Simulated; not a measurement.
**Rh (P6_3/mmc): test of the smearing width in Python**

Aim: a test of the smearing width, for Rh (P6_3/mmc), run from a script.

Program: an electronic-structure code, driven from Python. Level of theory: DFT r2SCAN, plane waves, PAW. These are calculated values, not measurements.

## (1) The system

It takes space group P6_3/mmc (No. 194, hexagonal). The conventional cell has a = 2.692 Å, b = 2.692 Å, c = 8.798 Å, α = 90.00°, β = 90.00°, γ = 120.00°. Rh (site symmetry -3m) is surrounded by 12 Rh at 2.69 Å. Rh (site symmetry -6m2) is surrounded by 12 Rh at 2.69 Å.

No structure file is read: the coordinates are typed or built in the script.

## (2) Script

rh.py reads:

```python
import logging
import sys
import warnings

import dft as az

logging.basicConfig(stream=sys.stdout, format="%(levelname)s:%(name)s:%(message)s")
logger = logging.getLogger("calc")
logger.setLevel(logging.INFO)

SETTINGS = {
    "functional": "r2SCAN",
    "mesh": (11, 11, 3),
}


def main() -> None:
    warnings.simplefilter("ignore", az.DeckWarning)

    xtal = (
        az.Lattice.of((2.69174462, 0.0, 0.0), (-1.34587231, 2.33111922, 0.0), (0.0, 0.0, 8.79807013))
        .atom("Rh", (0.0, 0.0, 0.0))
        .atom("Rh", (1 / 3, 2 / 3, 0.25))
        .atom("Rh", (0.0, 0.0, 0.5))
        .atom("Rh", (2 / 3, 1 / 3, 0.75))
    )

    calculation = xtal.calculation()
    calculation = calculation.functional(SETTINGS["functional"])
    calculation = calculation.pseudopotentials("paw")
    calculation = calculation.kpoints(*SETTINGS["mesh"])
    calculation = calculation.forces()
    calculation = calculation.stress()

    rows = []
    for value in [0.3, 0.2, 0.1, 0.05]:
        summary = calculation.occupations("cold", width=value).run(threads=1).report
        rows.append((value, summary["free_energy_ev"] / len(summary["lattice"]["sites"]), summary["n_iterations"], sum(summary["stress_gpa"][i][i] for i in range(3)) / 3, max(abs(f) for row in summary["forces_ev_ang"] for f in row), summary["n_kpoints"]))

    logger.info("  width (eV)   F/atom (eV)    iterations       P (GPa)  max component (eV/A)      k-points")
    for row in rows:
        logger.info(f"{str(row[0]):>12s}  {row[1]:12.5f}  {row[2]:12d}  {row[3]:12.3f}  {row[4]:20.4f}  {row[5]:12d}")

    for row in rows[:-1]:
        shift = 1000 * (row[1] - rows[-1][1])
        logger.info(f"{row[0]}: {shift:+.2f} meV/atom" + ("  (within 5 meV)" if abs(shift) < 5 else ""))


if __name__ == "__main__":
    main()
```

## (3) The calls as engine input

The package turns the script's settings into the engine's input (first run):

```yaml
crystal:
  lattice:
    - [2.69174462, 0.0, 0.0]
    - [-1.34587231, 2.33111922, 0.0]
    - [0.0, 0.0, 8.79807013]
  atoms:
    - { symbol: Rh, position: [0.0, 0.0, 0.0] }
    - { symbol: Rh, position: [0.3333333333333333, 0.6666666666666666, 0.25] }
    - { symbol: Rh, position: [0.0, 0.0, 0.5] }
    - { symbol: Rh, position: [0.6666666666666666, 0.3333333333333333, 0.75] }
kpoints:
  mp_grid:
    grid: [11, 11, 3]
hamiltonian:
  xc: r2scan
  pseudopotentials:
    kind: paw
scf:
  occupations:
    method: cold
    width: 0.3
output:
  forces: true
  stress: true
```

## (4) Running it

Started as:

```bash
python rh.py
```

Log:

```text
INFO:calc:  width (eV)   F/atom (eV)    iterations       P (GPa)  max component (eV/A)      k-points
INFO:calc:         0.3   -6415.25116             8        -1.159                0.0000            32
INFO:calc:         0.2   -6415.24832             9        -1.240                0.0000            32
INFO:calc:         0.1   -6415.24730             8        -1.283                0.0000            32
INFO:calc:        0.05   -6415.24672             8        -1.274                0.0000            32
INFO:calc:0.3: -4.43 meV/atom  (within 5 meV)
INFO:calc:0.2: -1.59 meV/atom  (within 5 meV)
INFO:calc:0.1: -0.57 meV/atom  (within 5 meV)
```

Wall time 30 s (1 thread of Arm Neoverse V2, shared host); peak memory 0.53 GiB.

## (5) Inputs of later runs

The engine's inputs for the other runs:

Run 2, against run 1:

```diff
@@ -21 +21 @@
-    width: 0.3
+    width: 0.2
```

Run 3, against run 1:

```diff
@@ -21 +21 @@
-    width: 0.3
+    width: 0.1
```

Run 4, against run 1:

```diff
@@ -21 +21 @@
-    width: 0.3
+    width: 0.05
```

## (6) The engine's runs

One row for each of the 4 runs:

```tsv
run	width (eV)	energy from run 4 (meV/atom)	the same at zero width (meV/atom)	pressure (GPa)	SCF cycles	CPU time (s)
1	0.3	-4.43	-1.23	-1.16	8	7
2	0.2	-1.59	-0.43	-1.24	9	7.8
3	0.1	-0.57	-0.41	-1.28	8	7
4	0.05	0.00	0.00	-1.27	8	7
```

Energies are free energies F = E - TS of the smeared occupations. 

## (7) Outcome

| quantity | value |
| --- | --- |
| runs compared | 4 |
| last run but one, from the last | -0.57 meV/atom |
| within 5 meV/atom of the last run from | 0.3 |

**Reading.** Going from 0.05 to 0.3 eV changes F by -4.4 meV an atom. This scheme is built to cancel the term in the square of the width, but that needs a smooth density of states and a fine mesh, and here a sizeable shift remains. The pressure moves from -1.27 to -1.16 GPa. Reading the output:
- The mesh is modest for a metal, so energies can be off by several to tens of meV an atom and pressures by half a GPa or more; differences at equal mesh fare better.
- Forces vanish by symmetry here and test nothing.
- The narrowest width needs the finest mesh, so the last row is no converged reference.
- Pressure is positive in compression.
